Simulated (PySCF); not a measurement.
**PbO (SMILES [O][Pb]): r2SCAN/def2-TZVP (core potential)**

Aim: the vertical ionisation energy of PbO at r2SCAN/def2-TZVP (core potential), from 2 runs. Input form: a Python script.

Program for the calculation: PySCF 2.14.0.

1 further run of the same task is left out (set aside as unsound or not needed). Runs told in other sessions of the task aren't counted.

## (1) The structure to begin with

The species is PbO (2 atoms), meant as a singlet with charge 0. SMILES: `[O][Pb]`. The bond length is the measured one.

Bond lengths: O1–Pb2 1.922 Å.

## (2) The energy at r2SCAN/def2-TZVP (core potential)

Contents of geometry.xyz:

```xyz
2

O      0.000000     0.000000     0.000000
Pb     0.000000     0.000000     1.921813
```

Contents of input.py:

```python
# PbO
from pyscf import gto, dft

system = gto.M(
    atom='geometry.xyz',
    basis='def2-tzvp',
    verbose=4,
    ecp={'Pb': 'def2-svp'},
    max_memory=1860,
)

myscf = dft.RKS(system, xc='r2scan')
myscf.conv_tol = 1e-10
myscf.grids.level = 5
myscf.kernel()
if not myscf.converged:
    myscf = myscf.newton().run(myscf.mo_coeff, myscf.mo_occ)

e_tot = myscf.e_tot
print('Final energy', e_tot)
```

Launch:

```bash
$ OMP_NUM_THREADS=1 python input.py
```

The program printed:

```text
PySCF version 2.14.0

[INPUT] num. atoms = 2
[INPUT] num. electrons = 30
[INPUT] charge = 0
[INPUT] spin (= nelec alpha-beta = 2S) = 0
[INPUT] symmetry False subgroup None
[INPUT] Mole.unit = angstrom
[INPUT] Symbol           X                Y                Z      unit          X                Y                Z       unit  Magmom
[INPUT]  1 O      0.000000000000   0.000000000000   0.000000000000 AA    0.000000000000   0.000000000000   0.000000000000 Bohr   0.0
[INPUT]  2 Pb     0.000000000000   0.000000000000   1.921813000000 AA    0.000000000000   0.000000000000   3.631700232629 Bohr   0.0

nuclear repulsion = 48.4621496066058
number of shells = 27
number of NR pGTOs = 137
number of NR cGTOs = 81
basis = def2-tzvp
ecp = {'Pb': 'def2-svp'}

******** <class 'pyscf.dft.rks.RKS'> ********
method = RKS
initial guess = minao
damping factor = 0
level_shift factor = 0
DIIS = <class 'pyscf.scf.diis.CDIIS'>
diis_start_cycle = 1
diis_space = 8
diis_damp = 0
SCF conv_tol = 1e-10
SCF conv_tol_grad = None
SCF max_cycles = 50
direct_scf = True
direct_scf_tol = 1e-13
XC library pyscf.dft.libxc version 7.0.0
    S. Lehtola, C. Steigemann, M. J.T. Oliveira, and M. A.L. Marques.,  SoftwareX 7, 1–5 (2018)
XC functionals = r2scan
    J. W. Furness, A. D. Kaplan, J. Ning, J. P. Perdew, and J. Sun.,  J. Phys. Chem. Lett. 11, 8208-8215 (2020)
    J. W. Furness, A. D. Kaplan, J. Ning, J. P. Perdew, and J. Sun.,  J. Phys. Chem. Lett. 11, 9248-9248 (2020)
    J. W. Furness, A. D. Kaplan, J. Ning, J. P. Perdew, and J. Sun.,  J. Phys. Chem. Lett. 11, 8208-8215 (2020)
    J. W. Furness, A. D. Kaplan, J. Ning, J. P. Perdew, and J. Sun.,  J. Phys. Chem. Lett. 11, 9248-9248 (2020)
radial grids:
    Treutler-Ahlrichs [JCP 102, 346 (1995); DOI:10.1063/1.469408] (M4) radial grids

becke partition: Becke, JCP 88, 2547 (1988); DOI:10.1063/1.454033
pruning grids: <function nwchem_prune>
grids dens level: 5
symmetrized grids: False
atomic radii adjust function: <function treutler_atomic_radii_adjust>
small_rho_cutoff = 0
Set gradient conv threshold to 1e-05
Initial guess from minao.
tot grids = 92032
init E= -236.127626748279
  HOMO = -0.755691202427748  LUMO = -0.604069527483172  gap/eV = 4.12584
cycle= 1 E= -267.53232256742  delta_E= -31.4  |g|= 1.81  |ddm|= 10.4
  HOMO = -0.0351661591786951  LUMO = 0.0460104528154255  gap/eV = 2.20893
cycle= 2 E= -266.18202586603  delta_E= 1.35  |g|= 3.06  |ddm|= 5.52
  HOMO = -0.303101331785488  LUMO = -0.0716726144980915  gap/eV = 6.29750
cycle= 3 E= -267.374629428755  delta_E= -1.19  |g|=  1.9  |ddm|= 2.64
  HOMO = -0.24773504160598  LUMO = -0.0909247668368244  gap/eV = 4.26702
cycle= 4 E= -268.119847485373  delta_E= -0.745  |g|=  0.4  |ddm|= 1.11
  HOMO = -0.224031076955618  LUMO = -0.0988237407267471  gap/eV = 3.40707
cycle= 5 E= -268.15804861681  delta_E= -0.0382  |g|=  0.2  |ddm|= 0.496
  HOMO = -0.2272316496638  LUMO = -0.0972438582932486  gap/eV = 3.53715
cycle= 6 E= -268.166767370531  delta_E= -0.00872  |g|= 0.0688  |ddm|= 0.142
  HOMO = -0.230355726362537  LUMO = -0.0995615128817757  gap/eV = 3.55909
cycle= 7 E= -268.167415782847  delta_E= -0.000648  |g|= 0.0429  |ddm|= 0.0245
  HOMO = -0.232207605968258  LUMO = -0.100404396762882  gap/eV = 3.58655
cycle= 8 E= -268.167767176883  delta_E= -0.000351  |g|= 0.0178  |ddm|= 0.0152
  HOMO = -0.23269278366668  LUMO = -0.100308830596851  gap/eV = 3.60235
cycle= 9 E= -268.167840616048  delta_E= -7.34e-05  |g|= 0.00246  |ddm|= 0.00999
  HOMO = -0.232764637560719  LUMO = -0.100296603369479  gap/eV = 3.60464
cycle= 10 E= -268.167842006255  delta_E= -1.39e-06  |g|= 0.000104  |ddm|= 0.00156
  HOMO = -0.232764732348963  LUMO = -0.100292241111472  gap/eV = 3.60476
cycle= 11 E= -268.167842006989  delta_E= -7.34e-10  |g|= 6.45e-05  |ddm|= 0.000133
  HOMO = -0.232761976000685  LUMO = -0.100291722474555  gap/eV = 3.60470
cycle= 12 E= -268.167842008008  delta_E= -1.02e-09  |g|= 1.22e-06  |ddm|= 4.92e-05
  HOMO = -0.232761780456715  LUMO = -0.100291594599449  gap/eV = 3.60470
cycle= 13 E= -268.167842008007  delta_E= 2.27e-13  |g|= 2.79e-07  |ddm|= 1.51e-06
  HOMO = -0.232761856078141  LUMO = -0.10029160171048  gap/eV = 3.60470
Extra cycle  E= -268.167842008007  delta_E= 8.53e-13  |g|= 1.63e-06  |ddm|= 1.1e-06
converged SCF energy = -268.167842008007
Final energy -268.1678420080065
```

Wall time 14 s (1 thread of Arm Neoverse V1, shared host); peak memory 0.42 GiB.

## (3) The doublet cation at the same level

Contents of mol.xyz:

```xyz
2

O      0.000000     0.000000     0.000000
Pb     0.000000     0.000000     1.921813
```

Contents of calc.py:

```python
from pyscf import gto, dft

mol = gto.Mole()
mol.atom = 'mol.xyz'
mol.charge = 1
mol.verbose = 4
mol.basis = 'def2-tzvp'
mol.spin = 1
mol.ecp = {'Pb': 'def2-svp'}
mol.max_memory = 1860
mol.build()

calc0 = dft.UKS(mol)
calc0.xc = 'r2scan'
calc0.grids.level = 5
calc0.conv_tol = 1e-10
calc0.kernel()
if not calc0.converged:
    calc0 = calc0.newton().run(calc0.mo_coeff, calc0.mo_occ)

e_final = calc0.e_tot
print('E(%s) = %.9f' % ('R2SCAN', e_final))
```

Launch:

```bash
$ OMP_NUM_THREADS=1 python calc.py
```

The program printed:

```text
PySCF version 2.14.0

[INPUT] num. atoms = 2
[INPUT] num. electrons = 29
[INPUT] charge = 1
[INPUT] spin (= nelec alpha-beta = 2S) = 1
[INPUT] symmetry False subgroup None
[INPUT] Mole.unit = angstrom
[INPUT] Symbol           X                Y                Z      unit          X                Y                Z       unit  Magmom
[INPUT]  1 O      0.000000000000   0.000000000000   0.000000000000 AA    0.000000000000   0.000000000000   0.000000000000 Bohr   0.0
[INPUT]  2 Pb     0.000000000000   0.000000000000   1.921813000000 AA    0.000000000000   0.000000000000   3.631700232629 Bohr   0.0

nuclear repulsion = 48.4621496066058
number of shells = 27
number of NR pGTOs = 137
number of NR cGTOs = 81
basis = def2-tzvp
ecp = {'Pb': 'def2-svp'}

[... 36 lines left out ...]
WARN: beta  nocc = 14  HOMO -0.755691202427779 >= LUMO -0.755691202427746
[... 1 line left out ...]
WARN: HOMO -0.755691202427748 >= LUMO -0.755691202427746
[... 106 lines left out ...]
converged SCF energy = -267.828354305108  <S^2> = 0.7571324  2S+1 = 2.0071197
E(R2SCAN) = -267.828354305
```

It took 47 s on 1 thread of Arm Neoverse V1, shared host; peak memory 0.43 GiB.

## (4) Summary of results

Level: r2SCAN/def2-TZVP (core potential).

| quantity | value |
| --- | --- |
| singlet PbO: total energy | -268.16784 Eh |
| singlet PbO: dipole moment | 4.46 D |
| singlet PbO: HOMO energy | -6.33 eV |
| singlet PbO: LUMO energy | -2.73 eV |
| singlet PbO: HOMO–LUMO gap | 3.60 eV |
| doublet cation: total energy | -267.82835 Eh |
| doublet cation: HOMO energy (highest over α and β) | -13.73 eV |
| doublet cation: LUMO energy (lowest over α and β) | -12.14 eV |
| doublet cation: ⟨S²⟩ | 0.757 |
| vertical ionisation energy (to the doublet cation) | 9.238 eV |

What this shows: The vertical ionisation energy comes to 9.24 eV (213 kcal/mol). −ε(HOMO) before ionisation, 6.33 eV, is 2.90 eV below this ionisation energy.
